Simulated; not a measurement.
# CrB2: a scan of the volume

This session on CrB2 sets out to follow energy and moments against volume.

Computed with an electronic-structure code (DFT PBE, scalar-relativistic, plane waves, PAW, unless a step's input says otherwise).

1 further run of the same task is left out (set aside as unsound or not needed).

## Step 1: The starting structure

It takes space group P6/mmm (No. 191, hexagonal). The conventional cell has a = 2.970 Å, b = 2.970 Å, c = 3.070 Å, α = 90.00°, β = 90.00°, γ = 120.00°. Cr (site symmetry 6/mmm) is surrounded by 12 B at 2.30 Å. Around B (site symmetry -6m2) lie 3 B at 1.71 Å and 6 Cr at 2.30 Å.

Coordinates:

```
CELL_PARAMETERS angstrom
2.97000 0.00000 0.00000
-1.48500 2.57210 0.00000
0.00000 0.00000 3.07000
ATOMIC_POSITIONS crystal
Cr 0.00000 0.00000 0.00000
B 0.33333 0.66667 0.50000
B 0.66667 0.33333 0.50000
```

Source of the structure: the Crystallography Open Database. It is taken as it stands there.

## Step 2: The base run, which the others are set against

Input file input.yaml:

```yaml
crystal:
  lattice:
    - [2.9700019705, 0.0, 0.0]
    - [-1.4850009853, 2.5720971558, 0.0]
    - [0.0, 0.0, 3.07]
  atoms:
    - { symbol: Cr, position: [0.0, 0.0, 0.0], spin: 1.37 }
    - { symbol: B, position: [0.3333333333, 0.6666666667, 0.5] }
    - { symbol: B, position: [0.6666666667, 0.3333333333, 0.5] }
basis:
  ecutwfc: 420
kpoints:
  mp_grid: { grid: [18, 18, 14] }
hamiltonian:
  xc: pbe
scf:
  occupations: { method: gaussian, width: 0.1 }
output:
  forces: true
  stress: true
  eigenvalues: true
  populations: true
magnetization:
  spin_polarized: true
```

It was run beforehand and gave: -1230.1961 eV/atom at zero smearing, pressure -4.49 GPa, largest force 0.000 eV/Å, no gap on the mesh, site moments Cr +1.16 μB, in 13 SCF cycles and 25 s.

## Step 3: V/V0 = 0.8, start: antiferromagnetic, doubled cell, propagation vector (0, 1/2, 0)

Input file input.yaml:

```yaml
crystal:
  lattice:
    - [2.7571055964, 0.0, 0.0]
    - [-2.7571055965, 4.7754469749, 0.0]
    - [0.0, 0.0, 2.8499355438]
  atoms:
    - { symbol: Cr, position: [0.0, 0.0, 0.0], spin: 3.0 }
    - { symbol: B, position: [0.3333333333, 0.3333333333, 0.5] }
    - { symbol: B, position: [0.6666666667, 0.1666666667, 0.5] }
    - { symbol: Cr, position: [0.0, 0.5, 0.0], spin: -3.0 }
    - { symbol: B, position: [0.3333333333, 0.8333333333, 0.5] }
    - { symbol: B, position: [0.6666666667, 0.6666666667, 0.5] }
basis:
  ecutwfc: 420
kpoints:
  mp_grid: { grid: [18, 9, 14] }
hamiltonian:
  xc: pbe
scf:
  occupations: { method: gaussian, width: 0.1 }
  lower_state_search: "off"
output:
  forces: true
  stress: true
  eigenvalues: true
  populations: true
magnetization:
  spin_polarized: true
```

Launch:

```bash
> dft run input.yaml --threads 1 --pin off --max-ram 2560MiB --backend cpu --events-out ev --progress --plain --runs-dir out
```

Log, cut to the lines that bear on the results:

```text
Warning: RAYON_NUM_THREADS=1 ignored (pool sized by the plan → 1); use --threads N
[...]
Pseudopotentials: kind: paw
Pseudopotential: Cr, paw, valence charge 14, recommended cutoff 420 eV (normal), Cr.paw
Pseudopotential: B, paw, valence charge 3, recommended cutoff 420 eV (normal), B.paw
Functional definition: PBE
[...]
Crystal: 6 atoms, lattice volume = 37.523 Å³
Basis set: ecut = 420 eV, 743 PW (Γ), exchange–correlation on 40×80×40 points (8 copies of the dense FFT grid, shifted against one another)
Bands: 29, of which v1, the nominal top of the filled ones, is band 20 counted from 1 (19 counted from 0)
Symmetry: 8 space group operations
Space group: Pmmm (ITA 47), of the structure as read, at distance tolerance 3.3e-5 Å
Magnetic group: BNS 47.255 (UNI 353), of the structure as read, at distance tolerance 3.3e-5 Å
k-points: 400 of 2268
[...]
Starting moments: Σ|m| = 6 μB on 2 of 6 sites
Starting magnetic order: antiferromagnet; a translation exchanges its spin sublattices: spin-degenerate at every k-point
[...]
SCF iter   1: F=—  HF=-7392.607199 eV  |F-HF|=—  |Δ(HF+E_count)|=         —  Δρ=2.26e-1 (↑2.26e-1 ↓2.26e-1)  dr2=6.69e1  dr2_m=5.27e0  M=0.000 μB ∫|m|=2.039 μB  β_m=0.30  ethr=3.10e-3  ⟨swp⟩=5.6  Hψ=47950  notcnv=0  defer=27
[...]
spin=Collinear: Kerker preconditioning applied to the charge; magnetization (m = ρ↑ − ρ↓) channel mixes plain (no charge-response kernel on spin).
[...]
Magnetization: 0.0000 μB (20.0000 up, 20.0000 down)
Absolute magnetization: 1.4668 μB (∫|ρ↑−ρ↓|, with the PAW one-centre terms)
Spin contamination: 0.5135 ħ² per cell (⟨S²⟩ above its minimum at these occupations)
Per-site moments (μB) at R_I (Å): [(0.62763693856345, 0.8812848177391807), (0.0017593670217826193, 0.6566239589724957), (-0.001759367021782617, 0.6566239589724957), (-0.62763693856345, 0.8812848177391807), (-0.001759367021782584, 0.6566239589724958), (0.0017593670217825905, 0.6566239589724958)]
Free energy (F): -7379.412090 eV
[...]
E sigma→0 (E₀):  -7379.404936 eV
Entropy (-TS):   -0.014308 eV (-2.385 meV/atom)
Fermi energy:    21.231260 eV
[...]
--- Forces (eV/Å), atoms counted from 1 ---
  atom   1  Cr     0.00000000     0.00000000     0.00000000
  atom   2  B     -0.00000000     0.00129375     0.00000000
  atom   3  B      0.00000000    -0.00129375     0.00000000
  atom   4  Cr    -0.00000000     0.00000000     0.00000000
  atom   5  B     -0.00000000     0.00129375     0.00000000
  atom   6  B      0.00000000    -0.00129375     0.00000000
[...]
--- Stress (GPa, compression-positive) ---
       90.397808       0.000000       0.000000
        0.000000      89.430845       0.000000
        0.000000       0.000000      70.161557
  P = ⅓ Tr σ = 83.3301 GPa (833.301 kbar)
--- Band table (eV; the first three rows and the last of 800) ---
[...]
--- Löwdin populations: 6 sites ---
  site symbol       q [e]    m [muB]
     0     Cr     13.3704     0.7157
     1      B      3.2903     0.0038
     2      B      3.2903    -0.0038
     3     Cr     13.3704    -0.7157
     4      B      3.2903    -0.0038
     5      B      3.2903     0.0038
  spilling = 0.002452 (of n_electrons = 40.000000)
```

Run time: 49 s. Hardware: 1 thread of Arm Neoverse V1, shared host; peak memory 0.72 GiB.

Read-out: -1229.9008 eV/atom at zero smearing, pressure 83.33 GPa and no gap on the mesh. Site moments in spheres: Cr +0.63, Cr -0.63 μB; cell moment 0.00 μB.

## Step 4: V/V0 = 0.86, start: antiferromagnetic, doubled cell, propagation vector (0, 1/2, 0)

Edit input.yaml of step 3 so:

```diff
@@ -2,5 +2,5 @@
   lattice:
-    - [2.7571055964, 0.0, 0.0]
-    - [-2.7571055965, 4.7754469749, 0.0]
-    - [0.0, 0.0, 2.8499355438]
+    - [2.8243784416, 0.0, 0.0]
+    - [-2.8243784416, 4.8919669606, 0.0]
+    - [0.0, 0.0, 2.9194734218]
   atoms:
```

Launch:

```bash
> dft run input.yaml --threads 1 --pin off --max-ram 2560MiB --backend cpu --events-out ev --progress --plain --runs-dir out
```

Log, cut to the lines that bear on the results:

```text
Warning: RAYON_NUM_THREADS=1 ignored (pool sized by the plan → 1); use --threads N
[...]
Pseudopotentials: kind: paw
Pseudopotential: Cr, paw, valence charge 14, recommended cutoff 420 eV (normal), Cr.paw
Pseudopotential: B, paw, valence charge 3, recommended cutoff 420 eV (normal), B.paw
Functional definition: PBE
[...]
Crystal: 6 atoms, lattice volume = 40.338 Å³
Basis set: ecut = 420 eV, 801 PW (Γ), exchange–correlation on 40×80×40 points (8 copies of the dense FFT grid, shifted against one another)
Bands: 29, of which v1, the nominal top of the filled ones, is band 20 counted from 1 (19 counted from 0)
Symmetry: 8 space group operations
Space group: Pmmm (ITA 47), of the structure as read, at distance tolerance 3.4e-5 Å
Magnetic group: BNS 47.255 (UNI 353), of the structure as read, at distance tolerance 3.4e-5 Å
k-points: 400 of 2268
[...]
Starting moments: Σ|m| = 6 μB on 2 of 6 sites
[...]
Entropy (-TS):   -0.011685 eV (-1.947 meV/atom)
Fermi energy:    19.603844 eV
[...]
--- Forces (eV/Å), atoms counted from 1 ---
  atom   1  Cr    -0.00000000     0.00000000     0.00000000
  atom   2  B      0.00000000    -0.00109403     0.00000000
  atom   3  B      0.00000000     0.00109403     0.00000000
  atom   4  Cr     0.00000000     0.00000000     0.00000000
  atom   5  B      0.00000000    -0.00109403     0.00000000
  atom   6  B      0.00000000     0.00109403     0.00000000
[...]
--- Stress (GPa, compression-positive) ---
       51.137064       0.000000       0.000000
        0.000000      49.616545       0.000000
        0.000000       0.000000      39.405299
  P = ⅓ Tr σ = 46.7196 GPa (467.196 kbar)
--- Band table (eV; the first three rows and the last of 800) ---
[...]
--- Löwdin populations: 6 sites ---
  site symbol       q [e]    m [muB]
     0     Cr     13.3425     0.8987
     1      B      3.3059     0.0076
     2      B      3.3059    -0.0076
     3     Cr     13.3425    -0.8987
     4      B      3.3059    -0.0076
     5      B      3.3059     0.0076
  spilling = 0.002286 (of n_electrons = 40.000000)
```

It took 48 s on 1 thread of Arm Neoverse V1, shared host; peak memory 0.75 GiB.

This run gives -1230.0886 eV/atom at zero smearing, pressure 46.72 GPa and no gap on the mesh. Site moments in spheres: Cr +0.79, Cr -0.79 μB; cell moment 0.00 μB.

## Step 5: V/V0 = 0.92, start: antiferromagnetic, doubled cell, propagation vector (0, 1/2, 0)

Edit input.yaml of step 4 so:

```diff
@@ -2,5 +2,5 @@
   lattice:
-    - [2.8243784416, 0.0, 0.0]
-    - [-2.8243784416, 4.8919669606, 0.0]
-    - [0.0, 0.0, 2.9194734218]
+    - [2.8885907304, 0.0, 0.0]
+    - [-2.8885907304, 5.0031859073, 0.0]
+    - [0.0, 0.0, 2.9858476965]
   atoms:
```

Launch:

```bash
> dft run input.yaml --threads 1 --pin off --max-ram 2560MiB --backend cpu --events-out ev --progress --plain --runs-dir out
```

Log, cut to the lines that bear on the results:

```text
Warning: RAYON_NUM_THREADS=1 ignored (pool sized by the plan → 1); use --threads N
[...]
Pseudopotentials: kind: paw
Pseudopotential: Cr, paw, valence charge 14, recommended cutoff 420 eV (normal), Cr.paw
Pseudopotential: B, paw, valence charge 3, recommended cutoff 420 eV (normal), B.paw
Functional definition: PBE
[...]
Crystal: 6 atoms, lattice volume = 43.152 Å³
Basis set: ecut = 420 eV, 829 PW (Γ), exchange–correlation on 40×80×40 points (8 copies of the dense FFT grid, shifted against one another)
Bands: 29, of which v1, the nominal top of the filled ones, is band 20 counted from 1 (19 counted from 0)
Symmetry: 8 space group operations
Space group: Pmmm (ITA 47), of the structure as read, at distance tolerance 3.5e-5 Å
Magnetic group: BNS 47.255 (UNI 353), of the structure as read, at distance tolerance 3.5e-5 Å
k-points: 400 of 2268
[...]
Starting moments: Σ|m| = 6 μB on 2 of 6 sites
[...]
Entropy (-TS):   -0.012570 eV (-2.095 meV/atom)
Fermi energy:    18.190441 eV
[...]
--- Forces (eV/Å), atoms counted from 1 ---
  atom   1  Cr     0.00000000    -0.00000000     0.00000000
  atom   2  B     -0.00000000    -0.00031081    -0.00000000
  atom   3  B      0.00000000     0.00031081     0.00000000
  atom   4  Cr    -0.00000000    -0.00000000     0.00000000
  atom   5  B     -0.00000000    -0.00031081    -0.00000000
  atom   6  B      0.00000000     0.00031081     0.00000000
[...]
--- Stress (GPa, compression-positive) ---
       22.822963       0.000000      -0.000000
        0.000000      20.830784      -0.000000
       -0.000000      -0.000000      16.737946
  P = ⅓ Tr σ = 20.1306 GPa (201.306 kbar)
--- Band table (eV; the first three rows and the last of 800) ---
[...]
--- Löwdin populations: 6 sites ---
  site symbol       q [e]    m [muB]
     0     Cr     13.3158     1.0857
     1      B      3.3204     0.0113
     2      B      3.3204    -0.0113
     3     Cr     13.3158    -1.0857
     4      B      3.3204    -0.0113
     5      B      3.3204     0.0113
  spilling = 0.002168 (of n_electrons = 40.000000)
```

It took 57 s on 1 thread of Arm Neoverse V1, shared host; peak memory 0.78 GiB.

Result: -1230.1842 eV/atom at zero smearing, pressure 20.13 GPa and no gap on the mesh. Site moments in spheres: Cr +0.96, Cr -0.96 μB; cell moment 0.00 μB.

## Step 6: V/V0 = 0.96, start: antiferromagnetic, doubled cell, propagation vector (0, 1/2, 0)

Edit input.yaml of step 5 so:

```diff
@@ -2,5 +2,5 @@
   lattice:
-    - [2.8885907304, 0.0, 0.0]
-    - [-2.8885907304, 5.0031859073, 0.0]
-    - [0.0, 0.0, 2.9858476965]
+    - [2.9298618882, 0.0, 0.0]
+    - [-2.9298618883, 5.0746696495, 0.0]
+    - [0.0, 0.0, 3.0285084273]
   atoms:
```

Launch:

```bash
> dft run input.yaml --threads 1 --pin off --max-ram 2560MiB --backend cpu --events-out ev --progress --plain --runs-dir out
```

Log:

```text
Warning: RAYON_NUM_THREADS=1 ignored (pool sized by the plan → 1); use --threads N
Engine: dft, aarch64-unknown-linux-gnu
Pseudopotentials: kind: paw
Pseudopotential: Cr, paw, valence charge 14, recommended cutoff 420 eV (normal), Cr.paw
Pseudopotential: B, paw, valence charge 3, recommended cutoff 420 eV (normal), B.paw
Functional definition: PBE
  parameter kappa = 0.804
  parameter beta = 0.06672455060314922
  exchange = pbe_x(kappa = kappa, mu = beta*pi^2/3)
  correlation = pbe_c(beta = beta)
Crystal: 6 atoms, lattice volume = 45.028 Å³
Basis set: ecut = 420 eV, 839 PW (Γ), exchange–correlation on 40×80×48 points (8 copies of the dense FFT grid, shifted against one another)
Bands: 29, of which v1, the nominal top of the filled ones, is band 20 counted from 1 (19 counted from 0)
Symmetry: 8 space group operations
Space group: Pmmm (ITA 47), of the structure as read, at distance tolerance 3.6e-5 Å
Magnetic group: BNS 47.255 (UNI 353), of the structure as read, at distance tolerance 3.6e-5 Å
k-points: 400 of 2268
Non-local potential: Cr, projectors of the file, l = 0: 3, l = 1: 2, l = 2: 3, l = 3: 1
Non-local potential: B, projectors of the file, l = 0: 2, l = 1: 2, l = 2: 1
PAW form: soft (Blöchl's): semilocal exchange-correlation on the pseudo side does not see the compensation charge
PAW one-centre angular grid: Cr, 590 points (default); XC on 64 Gauss nodes
PAW one-centre angular grid: B, 110 points (default); XC on 64 Gauss nodes
Initial density: superposition of atomic densities (chi_scale 0.1, normalization cell)
Starting moments: Σ|m| = 6 μB on 2 of 6 sites
Starting magnetic order: antiferromagnet; a translation exchanges its spin sublattices: spin-degenerate at every k-point
Initial wavefunctions: pseudopotential atomic-orbital guess
Functional: x = pbe(κ = 0.804, μ = 0.2195149727645171), c = pbe(β = 0.06672455060314922)
SCF iter   1: F=—  HF=-7393.216054 eV  |F-HF|=—  |Δ(HF+E_count)|=         —  Δρ=1.97e-1 (↑1.97e-1 ↓1.97e-1)  dr2=6.73e1  dr2_m=4.30e0  M=0.000 μB ∫|m|=2.476 μB  β_m=0.30  ethr=3.10e-3  ⟨swp⟩=5.8  Hψ=46584  notcnv=0  defer=7
preconditioner: auto → Kerker (q_TF=auto, 2.675 Å⁻¹)  [metal: Δε(μ)=0.002 eV  Ē_g=10.772 eV  σ=0.100 eV  W_gap=0.01  n_scr=16 (ndim 8)  ℏωp=27.1 eV  f_vac=0.000  D(μ)=2.86/eV (n_scr^D=36)]
spin=Collinear: Kerker preconditioning applied to the charge; magnetization (m = ρ↑ − ρ↓) channel mixes plain (no charge-response kernel on spin).
SCF iter   2: F=—  HF=-7382.449859 eV  |F-HF|=—  |Δ(HF+E_count)|=    1.08e1  Δρ=6.55e-2 (↑6.55e-2 ↓6.55e-2)  dr2=6.79e0  dr2_m=8.11e-1  M=0.000 μB ∫|m|=3.996 μB  β_m=0.30  ethr=3.10e-3  ⟨swp⟩=3.3  Hψ=29132  notcnv=0  defer=937
Mixer restart at iter 2: flushing history
spin-set hold released at iteration 2 (the charge has settled, or the pull on large starting moments outlasts its swing): the magnetisation degrees of freedom join the quasi-Newton model from the next iteration; the mixer history was flushed
SCF iter   3: F=—  HF=-7381.479713 eV  |F-HF|=—  |Δ(HF+E_count)|=   9.70e-1  Δρ=4.09e-2 (↑4.09e-2 ↓4.09e-2)  dr2=1.75e0  dr2_m=3.74e-1  M=0.000 μB ∫|m|=3.970 μB  β_m=0.49  ethr=3.10e-3  ⟨swp⟩=2.2  Hψ=18235  notcnv=0  defer=950
SCF iter   4: F=—  HF=-7381.151787 eV  |F-HF|=—  |Δ(HF+E_count)|=   3.28e-1  Δρ=2.42e-2 (↑2.42e-2 ↓2.42e-2)  dr2=2.42e-1  dr2_m=2.04e-1  M=0.000 μB ∫|m|=3.566 μB  β_m=0.55  ethr=3.10e-3  ⟨swp⟩=2.6  Hψ=19773  notcnv=0  defer=947
SCF iter   5: F=—  HF=-7381.232535 eV  |F-HF|=—  |Δ(HF+E_count)|=   8.07e-2  Δρ=1.35e-2 (↑1.35e-2 ↓1.35e-2)  dr2=5.04e-2  dr2_m=6.43e-2  M=0.000 μB ∫|m|=3.240 μB  β_m=0.77  ethr=6.06e-4  ⟨swp⟩=2.6  Hψ=20744  notcnv=0  defer=907
SCF iter   6: F=—  HF=-7381.286880 eV  |F-HF|=—  |Δ(HF+E_count)|=   5.43e-2  Δρ=1.09e-2 (↑1.09e-2 ↓1.09e-2)  dr2=1.72e-1  dr2_m=8.68e-3  M=0.000 μB ∫|m|=2.699 μB  β_m=0.89  ethr=1.26e-4  ⟨swp⟩=2.1  Hψ=20815  notcnv=0  defer=894
SCF iter   7: F=—  HF=-7381.264988 eV  |F-HF|=—  |Δ(HF+E_count)|=   2.19e-2  Δρ=3.99e-3 (↑3.99e-3 ↓3.99e-3)  dr2=8.50e-3  dr2_m=4.24e-3  M=0.000 μB ∫|m|=2.709 μB  β_m=0.94  ethr=1.26e-4  ⟨swp⟩=2.1  Hψ=19195  notcnv=0  defer=881
SCF iter   8: F=—  HF=-7381.265549 eV  |F-HF|=—  |Δ(HF+E_count)|=   5.61e-4  Δρ=1.37e-3 (↑1.37e-3 ↓1.37e-3)  dr2=6.93e-4  dr2_m=6.37e-4  M=0.000 μB ∫|m|=2.627 μB  β_m=0.97  ethr=2.12e-5  ⟨swp⟩=2.8  Hψ=19305  notcnv=0  defer=881
SCF iter   9: F=—  HF=-7381.265937 eV  |F-HF|=—  |Δ(HF+E_count)|=   3.88e-4  Δρ=2.50e-4 (↑2.50e-4 ↓2.50e-4)  dr2=6.99e-5  dr2_m=9.20e-6  M=0.000 μB ∫|m|=2.560 μB  β_m=0.94  ethr=1.73e-6  ⟨swp⟩=2.1  Hψ=16384  notcnv=0  defer=881
SCF iter  10: F=—  HF=-7381.265929 eV  |F-HF|=—  |Δ(HF+E_count)|=   7.96e-6  Δρ=3.73e-5 (↑3.73e-5 ↓3.73e-5)  dr2=6.14e-7  dr2_m=3.58e-7  M=0.000 μB ∫|m|=2.550 μB  β_m=0.97  ethr=1.75e-7  ⟨swp⟩=2.1  Hψ=13349  notcnv=0  defer=881
iter 11 did not close the SCF: its close was put off for a magnetic moment that had not settled (scf_convergence_deferred on its scf_iter line)
SCF iter  11: F=-7381.265929 eV  HF=-7381.265929 eV  |F-HF|=5.43e-8  |Δ(HF+E_count)|=   3.33e-7  Δρ=8.88e-6 (↑8.88e-6 ↓8.88e-6)  dr2=8.52e-8  dr2_m=1.12e-8  M=0.000 μB ∫|m|=2.549 μB  β_m=0.98  ethr=2.50e-10  ⟨swp⟩=10.3  Hψ=55375  notcnv=0
SCF iter  12: F=-7381.265929 eV  HF=-7381.265929 eV  |F-HF|=7.47e-9  |Δ(HF+E_count)|=   2.64e-9  Δρ=3.35e-6 (↑3.35e-6 ↓3.35e-6)  dr2=8.38e-9  dr2_m=1.18e-9  M=0.000 μB ∫|m|=2.549 μB  ethr=2.13e-10  ⟨swp⟩=1.6  Hψ=32945  notcnv=0
SCF 1 converged in 12 iterations: F = -7381.265929 eV  dr2 = 8.38e-9
SCF converged after 12 iterations
Magnetization: 0.0000 μB (20.0000 up, 20.0000 down)
Absolute magnetization: 2.5500 μB (∫|ρ↑−ρ↓|, with the PAW one-centre terms)
Spin contamination: 0.9378 ħ² per cell (⟨S²⟩ above its minimum at these occupations)
Per-site moments (μB) at R_I (Å): [(1.096635226401797, 0.9365048634641182), (0.005680647604275587, 0.6977670767387508), (-0.005680647604275582, 0.6977670767387508), (-1.096635226401797, 0.9365048634641182), (-0.005680647604275582, 0.6977670767387509), (0.00568064760427556, 0.6977670767387509)]
Free energy (F): -7381.265929 eV
Harris-Foulkes:  -7381.265929 eV  (|F-HF|=7.47e-9)
Internal energy: -7381.252403 eV  (E = F + TS)
E sigma→0 (E₀):  -7381.259166 eV
Entropy (-TS):   -0.013526 eV (-2.254 meV/atom)
Fermi energy:    17.335116 eV
--- Per-component energies (eV) ---
  E_band       = -251.082490
  E_kinetic    = 897.250196
  E_local      = -2858.792674  (includes V_loc(G=0)·N_el)
  E_nonlocal   = 204.949104
  E_hartree    = 1257.615865
  E_xc         = -413.696360
  E_vxc        = -516.692650  (∫ρ·V_xc dr)
  E_paw        = -2707.035641  (= ΣΔE_a)
  E_vpaw       = -493.024124  (= ΣTr[D̂ρ^β])
  E_aug_tail   = 0.000829  (compensation charges beyond the density's cutoff)
  E_ewald      = -3761.543722
  E_smearing   = -0.013526  (= −TS)
  E_closure    = 0.000000  (closes the sum)
  Σ components = -7381.265929   (vs F -7381.265929, Δ=0.00e0)
--- Forces (eV/Å), atoms counted from 1 ---
  atom   1  Cr     0.00000000     0.00000000     0.00000000
  atom   2  B     -0.00000000     0.00277126     0.00000000
  atom   3  B      0.00000000    -0.00277126     0.00000000
  atom   4  Cr    -0.00000000     0.00000000     0.00000000
  atom   5  B     -0.00000000     0.00277126     0.00000000
  atom   6  B      0.00000000    -0.00277126     0.00000000
  max |Σ_I F_I| component: 1.26e-29 eV/Å
--- Stress (GPa, compression-positive) ---
        8.534901       0.000000       0.000000
        0.000000       6.101048       0.000000
        0.000000       0.000000       5.452826
  P = ⅓ Tr σ = 6.6963 GPa (66.963 kbar)
--- Band table (eV; the first three rows and the last of 800) ---
  k-point 0 ↑: bands = ["-55.3480", "-54.0980", "-26.7609", "-26.7433", "-26.6314", "-25.6272", "-25.4661", "-25.3496", "2.2338", "6.5846", "6.7723", "13.0833", "13.1670", "13.3122", "13.4342", "13.5397", "14.3019", "14.3970", "16.6469", "17.2330", "17.4720", "17.7325", "18.4815", "19.7912", "19.8747", "20.7254", "22.6643", "22.6697", "23.4252"]
  k-point 1 ↑: bands = ["-55.3476", "-54.0976", "-26.7603", "-26.7488", "-26.6308", "-25.6265", "-25.4655", "-25.3554", "2.3073", "6.6568", "6.7683", "12.9658", "13.0649", "13.1427", "13.4510", "13.4926", "13.8878", "15.0517", "16.7380", "17.1022", "17.4346", "17.7347", "18.4039", "19.6703", "19.7703", "20.6921", "22.8042", "22.8900", "22.8949"]
  k-point 2 ↑: bands = ["-55.3464", "-54.0964", "-26.7642", "-26.7585", "-26.6293", "-25.6247", "-25.4638", "-25.3717", "2.5238", "6.7570", "6.8681", "12.1481", "12.6790", "13.0748", "13.5124", "13.6668", "13.8690", "15.6403", "16.6911", "16.7755", "17.6402", "17.7369", "18.2209", "19.3339", "19.4739", "20.6390", "21.9516", "23.4890", "23.4972"]
  k-point 399 ↓: bands = ["-55.3278", "-54.0771", "-26.8345", "-26.7528", "-26.7257", "-25.6080", "-25.5950", "-25.4452", "6.5436", "6.5667", "9.2395", "9.3395", "10.8611", "10.8631", "11.6951", "11.7967", "12.9733", "13.4722", "16.9973", "17.8439", "18.6670", "18.9592", "19.1112", "19.7599", "19.8218", "20.4406", "21.2236", "21.8979", "24.2377"]
--- Löwdin populations: 6 sites ---
  site symbol       q [e]    m [muB]
     0     Cr     13.2980     1.2359
     1      B      3.3299     0.0141
     2      B      3.3299    -0.0141
     3     Cr     13.2980    -1.2359
     4      B      3.3299    -0.0141
     5      B      3.3299     0.0141
  spilling = 0.002112 (of n_electrons = 40.000000)
```

It took 54 s on 1 thread of Arm Neoverse V1, shared host; peak memory 0.8 GiB.

This run gives -1230.2099 eV/atom at zero smearing, pressure 6.70 GPa, largest force 0.003 eV/Å and no gap on the mesh. Site moments in spheres: Cr +1.10, Cr -1.10 μB; cell moment 0.00 μB.

(Continued in part 2 of 2.)
